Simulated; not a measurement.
# SrAsPt: structure types compared, part 3 of 4

Aim: relax 2 candidate structures of SrAsPt by the same steps and rank them by energy.

DFT PBE, scalar-relativistic, plane waves, PAW. The steps go on from the part before.

### 7 Rough relaxation on the coarse mesh (candidate B)

File input.yaml:

```yaml
crystal:
  lattice:
    - [4.6629077537, 0.0, 0.0]
    - [0.0, 4.6629077537, 0.0]
    - [0.0, 0.0, 6.6487634478]
  atoms:
    - { symbol: Sr, position: [0.0, 0.5, 0.3382120615] }
    - { symbol: Sr, position: [0.5, 0.0, 0.6617879385] }
    - { symbol: As, position: [0.0, 0.0, 0.0] }
    - { symbol: As, position: [0.5, 0.5, 0.0] }
    - { symbol: Pt, position: [0.0, 0.5, 0.8318444553] }
    - { symbol: Pt, position: [0.5, 0.0, 0.1681555447] }
basis:
  ecutwfc: 420
kpoints:
  mp_grid: { grid: [4, 4, 4] }
hamiltonian:
  xc: pbe
scf:
  occupations: { method: gaussian, width: 0.1 }
  lower_state_search: "off"
output:
  forces: true
  stress: true
  eigenvalues: true
relax:
  adjacent_minimum: "off"
  f_tol: 0.04
  max_steps: 70
  cell: { stress_tol: 0.4 }
```

The run is started by

```console
$ dft run input.yaml --threads 1 --pin off --max-ram 2560MiB --backend cpu --events-out ev --progress --plain --runs-dir out
```

Standard output:

```text
Warning: RAYON_NUM_THREADS=1 ignored (pool sized by the plan → 1); use --threads N
Engine: dft, aarch64-unknown-linux-gnu
Pseudopotentials: kind: paw
Pseudopotential: Sr, paw, valence charge 10, recommended cutoff 420 eV (normal), Sr.paw
Pseudopotential: As, paw, valence charge 15, recommended cutoff 420 eV (normal), As.paw
Pseudopotential: Pt, paw, valence charge 18, recommended cutoff 420 eV (normal), Pt.paw
Functional definition: PBE
  parameter kappa = 0.804
  parameter beta = 0.06672455060314922
  exchange = pbe_x(kappa = kappa, mu = beta*pi^2/3)
  correlation = pbe_c(beta = beta)
Crystal: 6 atoms, lattice volume = 144.562 Å³
Basis set: ecut = 420 eV, 2823 PW (Γ), exchange–correlation on 64×64×90 points (8 copies of the dense FFT grid, shifted against one another)
Bands: 52, of which v1, the nominal top of the filled ones, is band 43 counted from 1 (42 counted from 0)
Symmetry: 16 space group operations
Space group: P4/nmm (ITA 129), of the structure as read, at distance tolerance 5.2e-5 Å
k-points: 18 of 64
Non-local potential: Sr, projectors of the file, l = 0: 3, l = 1: 2, l = 2: 2
Non-local potential: As, projectors of the file, l = 0: 2, l = 1: 2, l = 2: 3, l = 3: 1
Non-local potential: Pt, projectors of the file, l = 0: 3, l = 1: 2, l = 2: 2, l = 3: 1
PAW form: soft (Blöchl's): semilocal exchange-correlation on the pseudo side does not see the compensation charge
PAW one-centre angular grid: Sr, 110 points (default); XC on 64 Gauss nodes
PAW one-centre angular grid: As, 590 points (default); XC on 64 Gauss nodes
PAW one-centre angular grid: Pt, 590 points (default); XC on 64 Gauss nodes
Initial density: superposition of atomic densities (neutral atoms: chi_scale 0, normalization atom), corrected by the library's trained network
Initial wavefunctions: pseudopotential atomic-orbital guess
Functional: x = pbe(κ = 0.804, μ = 0.2195149727645171), c = pbe(β = 0.06672455060314922)
SCF iter   1: F=—  HF=-41851.051169 eV  |F-HF|=—  |Δ(HF+E_count)|=         —  Δρ=4.74e-3  dr2=3.95e-2  ethr=1.77e-3  ⟨swp⟩=10.1  Hψ=4205  notcnv=0  defer=3
preconditioner: auto → Resta (q_TF=auto, 2.502 Å⁻¹)  ε∞=5.1  [insulator: Δε(μ)=0.201 eV  Ē_g=10.363 eV  σ=0.100 eV  W_gap=0.64  n_scr=36 (ndim 8)  ℏωp=20.9 eV  f_vac=0.006  D(μ)=3.08/eV (n_scr^D=20)  ε∞_Penn≈5.1]
SCF iter   2: F=—  HF=-41851.055190 eV  |F-HF|=—  |Δ(HF+E_count)|=   4.02e-3  Δρ=2.36e-3  dr2=1.07e-2  ethr=4.59e-5  ⟨swp⟩=2.0  Hψ=1294  notcnv=0  defer=5
SCF iter   3: F=—  HF=-41851.053952 eV  |F-HF|=—  |Δ(HF+E_count)|=   1.24e-3  Δρ=9.53e-4  dr2=1.88e-3  ethr=1.25e-5  ⟨swp⟩=2.0  Hψ=1144  notcnv=0  defer=5
SCF iter   4: F=—  HF=-41851.053910 eV  |F-HF|=—  |Δ(HF+E_count)|=   4.20e-5  Δρ=2.77e-4  dr2=2.48e-4  ethr=2.19e-6  ⟨swp⟩=2.0  Hψ=1238  notcnv=0  defer=5
SCF iter   5: F=—  HF=-41851.053922 eV  |F-HF|=—  |Δ(HF+E_count)|=   1.18e-5  Δρ=1.04e-4  dr2=5.43e-5  ethr=2.88e-7  ⟨swp⟩=2.1  Hψ=1495  notcnv=0  defer=5
SCF iter   6: F=—  HF=-41851.053926 eV  |F-HF|=—  |Δ(HF+E_count)|=   3.74e-6  Δρ=3.86e-5  dr2=5.72e-6  ethr=6.32e-8  ⟨swp⟩=2.0  Hψ=1503  notcnv=0  defer=5
SCF iter   7: F=—  HF=-41851.053924 eV  |F-HF|=—  |Δ(HF+E_count)|=   1.31e-6  Δρ=1.29e-5  dr2=3.97e-7  ethr=6.65e-9  ⟨swp⟩=2.0  Hψ=1505  notcnv=0  defer=5
SCF iter   8: F=-41851.053924 eV  HF=-41851.053924 eV  |F-HF|=5.02e-9  |Δ(HF+E_count)|=   6.41e-8  Δρ=2.84e-6  dr2=1.26e-8  ethr=1.16e-10  ⟨swp⟩=11.1  Hψ=4078  notcnv=0
SCF 1 converged in 8 iterations: F = -41851.053924 eV  dr2 = 1.26e-8
relax step   1: F+E_penalty+E_count = -41851.05392431 eV  Δ(F+E_penalty+E_count) = +0.000e0 eV  max|allowed force component| = 4.315e-2 eV/Å  Δτ_max = 0.0000 Å  P = +0.488 GPa  Ω = 144.562 Å³  (8 SCF iters, dr2 threshold 1.00e-7 eV, accepted)
Crystal: 6 atoms, lattice volume = 146.394 Å³
Basis set: ecut = 420 eV, 2863 PW (Γ), exchange–correlation on 64×64×90 points (8 copies of the dense FFT grid, shifted against one another)
Initial density: handed on by an earlier stage of this run
Initial wavefunctions: those handed on with the density
iter 1 solved again at ethr=1.88e-5 eV; its pass at ethr=3.10e-3 eV (dr2=1.62e-2 eV) is discarded
SCF iter   1: F=—  HF=-41851.059615 eV  |F-HF|=—  |Δ(HF+E_count)|=         —  Δρ=2.21e-3  dr2=1.67e-2  ethr=1.88e-5  ⟨swp⟩=1.3  Hψ=4089  notcnv=0
preconditioner: auto → LDOS  [insulator: Δε(μ)=0.201 eV  Ē_g=10.345 eV  σ=0.100 eV  W_gap=0.66  n_scr=36 (ndim 8)  ℏωp=20.8 eV  f_vac=0.023  D(μ)=3.20/eV (n_scr^D=20)  ε∞_Penn≈5.0  β→1.0]
SCF iter   2: F=—  HF=-41851.057847 eV  |F-HF|=—  |Δ(HF+E_count)|=   1.77e-3  Δρ=2.28e-3  dr2=1.04e-2  ethr=1.88e-5  ⟨swp⟩=2.0  Hψ=1208  notcnv=0
SCF iter   3: F=—  HF=-41851.056416 eV  |F-HF|=—  |Δ(HF+E_count)|=   1.43e-3  Δρ=7.63e-4  dr2=1.80e-3  ethr=1.21e-5  ⟨swp⟩=2.0  Hψ=1288  notcnv=0
SCF iter   4: F=—  HF=-41851.056138 eV  |F-HF|=—  |Δ(HF+E_count)|=   2.78e-4  Δρ=1.96e-4  dr2=1.08e-4  ethr=2.09e-6  ⟨swp⟩=2.0  Hψ=1080  notcnv=0
SCF iter   5: F=—  HF=-41851.056125 eV  |F-HF|=—  |Δ(HF+E_count)|=   1.33e-5  Δρ=6.38e-5  dr2=1.25e-5  ethr=1.25e-7  ⟨swp⟩=2.0  Hψ=1123  notcnv=0
SCF iter   6: F=-41851.056128 eV  HF=-41851.056128 eV  |F-HF|=3.07e-8  |Δ(HF+E_count)|=   2.45e-6  Δρ=1.64e-5  dr2=4.28e-7  ethr=6.98e-10  ⟨swp⟩=6.3  Hψ=4517  notcnv=0
SCF 2 converged in 6 iterations: F = -41851.056128 eV  dr2 = 4.28e-7
relax step   2: F+E_penalty+E_count = -41851.05612763 eV  Δ(F+E_penalty+E_count) = -2.203e-3 eV  max|allowed force component| = 2.524e-2 eV/Å  Δτ_max = 0.0163 Å  P = -0.201 GPa  Ω = 146.394 Å³  energy of the carried Pulay correction = -2.864e-4 eV  (6 SCF iters, dr2 threshold 6.00e-7 eV, accepted)
Initial wavefunctions: pseudopotential atomic-orbital guess (no wavefunctions were taken with the density)
iter 1 solved again at ethr=5.75e-6 eV; its pass at ethr=3.10e-3 eV (dr2=4.95e-3 eV) is discarded
SCF iter   1: F=—  HF=-41851.056399 eV  |F-HF|=—  |Δ(HF+E_count)|=         —  Δρ=4.25e-5  dr2=6.05e-7  ethr=5.75e-6  ⟨swp⟩=3.1  Hψ=6358  notcnv=0
eigensolver tolerance schedule: the retry pair's looser diagonalisation over-reported the residual by 8182.67 of it (diagonalisation noise at an unbounded share of the residual, at the tolerance the schedule requests for it); recorded, not acted on — ethr = c·dr2/N_el stays at c = 1.0e-1
preconditioner: auto → LDOS  [insulator: Δε(μ)=0.199 eV  Ē_g=10.327 eV  σ=0.100 eV  W_gap=0.65  n_scr=36 (ndim 8)  ℏωp=20.8 eV  f_vac=0.021  D(μ)=3.11/eV (n_scr^D=20)  ε∞_Penn≈5.1  β→1.0]
SCF iter   2: F=—  HF=-41851.056406 eV  |F-HF|=—  |Δ(HF+E_count)|=   6.50e-6  Δρ=1.05e-5  dr2=1.92e-7  ethr=7.03e-10  ⟨swp⟩=3.5  Hψ=2429  notcnv=0
SCF iter   3: F=—  HF=-41851.056406 eV  |F-HF|=—  |Δ(HF+E_count)|=   1.83e-8  Δρ=7.60e-6  dr2=1.42e-7  ethr=2.23e-10  ⟨swp⟩=2.0  Hψ=1669  notcnv=0
SCF iter   4: F=—  HF=-41851.056406 eV  |F-HF|=—  |Δ(HF+E_count)|=   1.64e-8  Δρ=3.06e-6  dr2=1.47e-8  ethr=1.65e-10  ⟨swp⟩=2.0  Hψ=1175  notcnv=0
SCF iter   5: F=—  HF=-41851.056406 eV  |F-HF|=—  |Δ(HF+E_count)|=   4.63e-9  Δρ=1.19e-6  dr2=4.32e-9  ethr=1.71e-11  ⟨swp⟩=2.0  Hψ=1602  notcnv=0
SCF iter   6: F=-41851.056406 eV  HF=-41851.056406 eV  |F-HF|=2.47e-10  |Δ(HF+E_count)|=  1.31e-10  Δρ=3.68e-7  dr2=4.98e-10  ethr=4.47e-12  ⟨swp⟩=5.6  Hψ=3043  notcnv=0
SCF 3 converged in 6 iterations: F = -41851.056406 eV  dr2 = 4.98e-10
relax step   3: F+E_penalty+E_count = -41851.05640578 eV  Δ(F+E_penalty+E_count) = -2.782e-4 eV  max|allowed force component| = 2.516e-2 eV/Å  Δτ_max = 0.0000 Å  P = -0.202 GPa  Ω = 146.394 Å³  stress off target by 2.34e-1 GPa  SCF on the basis re-selected at this cell (its energy is not comparable with the rows above)  (6 SCF iters)
basis re-selected at this cell: Δ(F+E_penalty+E_count) = -2.782e-4 eV, ΔP = -0.001 GPa vs the last step (what re-selecting the basis moved, of the pressure what is left beyond the Pulay correction that the steps carried, after the strain that the cell walked since its last selection, with what the two solves' SCF thresholds leave and, on support functions, any second-order correction that the steps lacked; it is no measure of the basis error at this ecutwfc). This SCF's stress stands 2.34e-1 GPa from its target on what of the cell is left free (relax.cell.stress_tol is 4.00e-1 GPa) and its largest allowed force component is 2.52e-2 eV/Å (relax.f_tol is 4.00e-2 eV/Å): within both
SCF converged after 6 iterations
Free energy (F): -41851.056406 eV
Harris-Foulkes:  -41851.056406 eV  (|F-HF|=2.47e-10)
Internal energy: -41851.040838 eV  (E = F + TS)
E sigma→0 (E₀):  -41851.048622 eV
Entropy (-TS):   -0.015568 eV (-2.595 meV/atom)
Fermi energy:    11.997950 eV
--- Per-component energies (eV) ---
  E_band       = -1218.568491
  E_kinetic    = 1973.299444
  E_local      = -11640.154231  (includes V_loc(G=0)·N_el)
  E_nonlocal   = -537.283596
  E_hartree    = 5136.715714
  E_xc         = -1030.116357
  E_vxc        = -1090.256482  (∫ρ·V_xc dr)
  E_paw        = -27969.163707  (= ΣΔE_a)
  E_vpaw       = -197.602939  (= ΣTr[D̂ρ^β])
  E_aug_tail   = 0.000414  (compensation charges beyond the density's cutoff)
  E_ewald      = -7784.338517
  E_smearing   = -0.015568  (= −TS)
  E_closure    = 0.000000  (closes the sum)
  Σ components = -41851.056406   (vs F -41851.056406, Δ=0.00e0)
--- Forces (eV/Å), atoms counted from 1 ---
  atom   1  Sr     0.00000000     0.00000000    -0.02515871
  atom   2  Sr     0.00000000     0.00000000     0.02515871
  atom   3  As     0.00000000     0.00000000     0.00000000
  atom   4  As     0.00000000     0.00000000     0.00000000
  atom   5  Pt     0.00000000     0.00000000    -0.01086020
  atom   6  Pt     0.00000000     0.00000000     0.01086020
  max |Σ_I F_I| component: 1.08e-19 eV/Å
--- Stress (GPa, compression-positive) ---
       -0.234295       0.000000       0.000000
        0.000000      -0.234295       0.000000
        0.000000       0.000000      -0.136580
  P = ⅓ Tr σ = -0.2017 GPa (-2.017 kbar)
--- Band table (eV; the first three rows and the last of 18) ---
  k-point 0: bands = ["-86.5017", "-86.5016", "-40.7773", "-40.7773", "-40.7755", "-40.7755", "-40.6400", "-40.6383", "-24.2246", "-24.2215", "-24.2184", "-24.2021", "-24.1811", "-24.1811", "-24.1783", "-24.1783", "-24.1648", "-24.1581", "-23.5646", "-23.5372", "-5.7243", "-5.6582", "-5.6582", "-5.5709", "-5.5288", "-5.5288", "-0.9053", "1.3240", "6.2534", "6.2534", "6.2558", "7.1241", "8.2894", "8.4316", "8.4316", "8.6836", "8.7453", "8.9846", "9.7528", "10.6665", "10.8516", "10.8516", "13.0807", "13.0807", "13.1376", "13.3580", "13.8452", "14.9161", "14.9161", "15.2921", "15.2944", "15.2944"]
  k-point 1: bands = ["-86.5017", "-86.5016", "-40.7773", "-40.7773", "-40.7755", "-40.7755", "-40.6400", "-40.6383", "-24.2246", "-24.2215", "-24.2184", "-24.2021", "-24.1811", "-24.1811", "-24.1783", "-24.1783", "-24.1648", "-24.1581", "-23.5641", "-23.5375", "-5.7103", "-5.6565", "-5.6565", "-5.6011", "-5.5309", "-5.5309", "-0.8710", "1.3264", "6.0994", "6.2706", "6.2706", "7.0926", "8.3013", "8.4495", "8.4495", "8.6973", "8.9594", "8.9696", "10.2204", "10.6846", "10.7748", "10.7748", "12.7487", "12.8687", "12.8687", "13.4272", "14.1839", "14.2785", "15.0064", "15.0064", "15.7363", "15.8430"]
  k-point 2: bands = ["-86.5017", "-86.5016", "-40.7773", "-40.7773", "-40.7755", "-40.7755", "-40.6400", "-40.6383", "-24.2246", "-24.2215", "-24.2184", "-24.2021", "-24.1811", "-24.1811", "-24.1783", "-24.1783", "-24.1648", "-24.1581", "-23.5635", "-23.5379", "-5.6759", "-5.6548", "-5.6548", "-5.6518", "-5.5330", "-5.5330", "-0.8365", "1.3288", "5.9582", "6.2880", "6.2880", "7.0617", "8.3137", "8.4673", "8.4673", "8.7966", "8.9541", "9.0818", "10.7021", "10.7039", "10.7039", "11.0775", "12.1736", "12.6037", "12.6830", "12.6830", "14.1743", "15.1946", "15.1946", "15.3968", "15.7317", "15.8248"]
  k-point 17: bands = ["-86.5016", "-86.5016", "-40.7781", "-40.7781", "-40.7756", "-40.7756", "-40.6389", "-40.6389", "-24.2201", "-24.2201", "-24.2122", "-24.2122", "-24.1836", "-24.1836", "-24.1791", "-24.1791", "-24.1610", "-24.1610", "-23.5469", "-23.5469", "-5.7286", "-5.7286", "-5.6258", "-5.6258", "-5.5724", "-5.5724", "0.5805", "0.5805", "5.2473", "5.2473", "7.8308", "7.8308", "8.6813", "8.6813", "8.8350", "8.8350", "9.1342", "9.1342", "9.2031", "9.2031", "9.4097", "9.4097", "11.3886", "11.3886", "13.3224", "13.3224", "14.9130", "14.9130", "16.2536", "16.2536", "16.6005", "16.6005"]
--- Relaxed structure (2 steps of the walk, 2 accepted, 1 SCFs on fresh bases) ---
  F+E_penalty+E_count = -41851.05640578 eV   max|allowed force component| = 2.516e-2 eV/Å   (the final SCF, on the basis selected at the relaxed cell)
  cell:  # Å, volume = 146.3944 Å³
    - [4.677316741653127, 0.0, 0.0]
    - [0.0, 4.677316741653127, 0.0]
    - [0.0, 0.0, 6.6916130991766]
  atoms:
    - { symbol: Sr, position: [-2.8395947479672416e-35, 0.5, 0.33759845725519266] }
    - { symbol: Sr, position: [0.5, -3.44193302783908e-36, 0.6624015427448073] }
    - { symbol: As, position: [2.5814497708793103e-36, 6.88386605567816e-36, -8.69697295141804e-20] }
    - { symbol: As, position: [0.5, 0.5, -8.696972951418043e-20] }
    - { symbol: Pt, position: [1.807014839615517e-35, 0.5, 0.8342920520719891] }
    - { symbol: Pt, position: [0.5, 1.72096651391954e-36, 0.1657079479280109] }
```

It took 30 s on 1 thread of Arm Neoverse V2, shared host; peak memory 0.45 GiB.

The steps of the relaxation:

| step | E - E(step 1) (eV/cell) | largest force component (eV/Å) | pressure (GPa) | volume (Å³) |
| --- | --- | --- | --- | --- |
| 1 | 0.0000 | 0.0432 | 0.49 | 144.56 |
| 2 | -0.0022 | 0.0252 | -0.20 | 146.39 |
| 3 | -0.0025 | 0.0252 | -0.20 | 146.39 |

Step 1 is the start. Step 3 repeats the geometry before it on a plane-wave basis chosen anew for that cell, so its energy need not be comparable with the rows above.

|  | before | after | change |
| --- | --- | --- | --- |
| a (Å) | 4.663 | 4.677 | +0.3 % |
| b (Å) | 4.663 | 4.677 | +0.3 % |
| c (Å) | 6.649 | 6.692 | +0.6 % |
| volume (Å³/atom) | 24.09 | 24.40 | +1.3 % |
| shortest distance (Å) | 2.586 | 2.588 | +0.1 % |
| space group (0.01 Å) | P4/nmm | P4/nmm | same |

Forces and stress were held to the start's 16 operations: a distortion of lower symmetry was not tested.

(Part 3 of 4 ends here.)
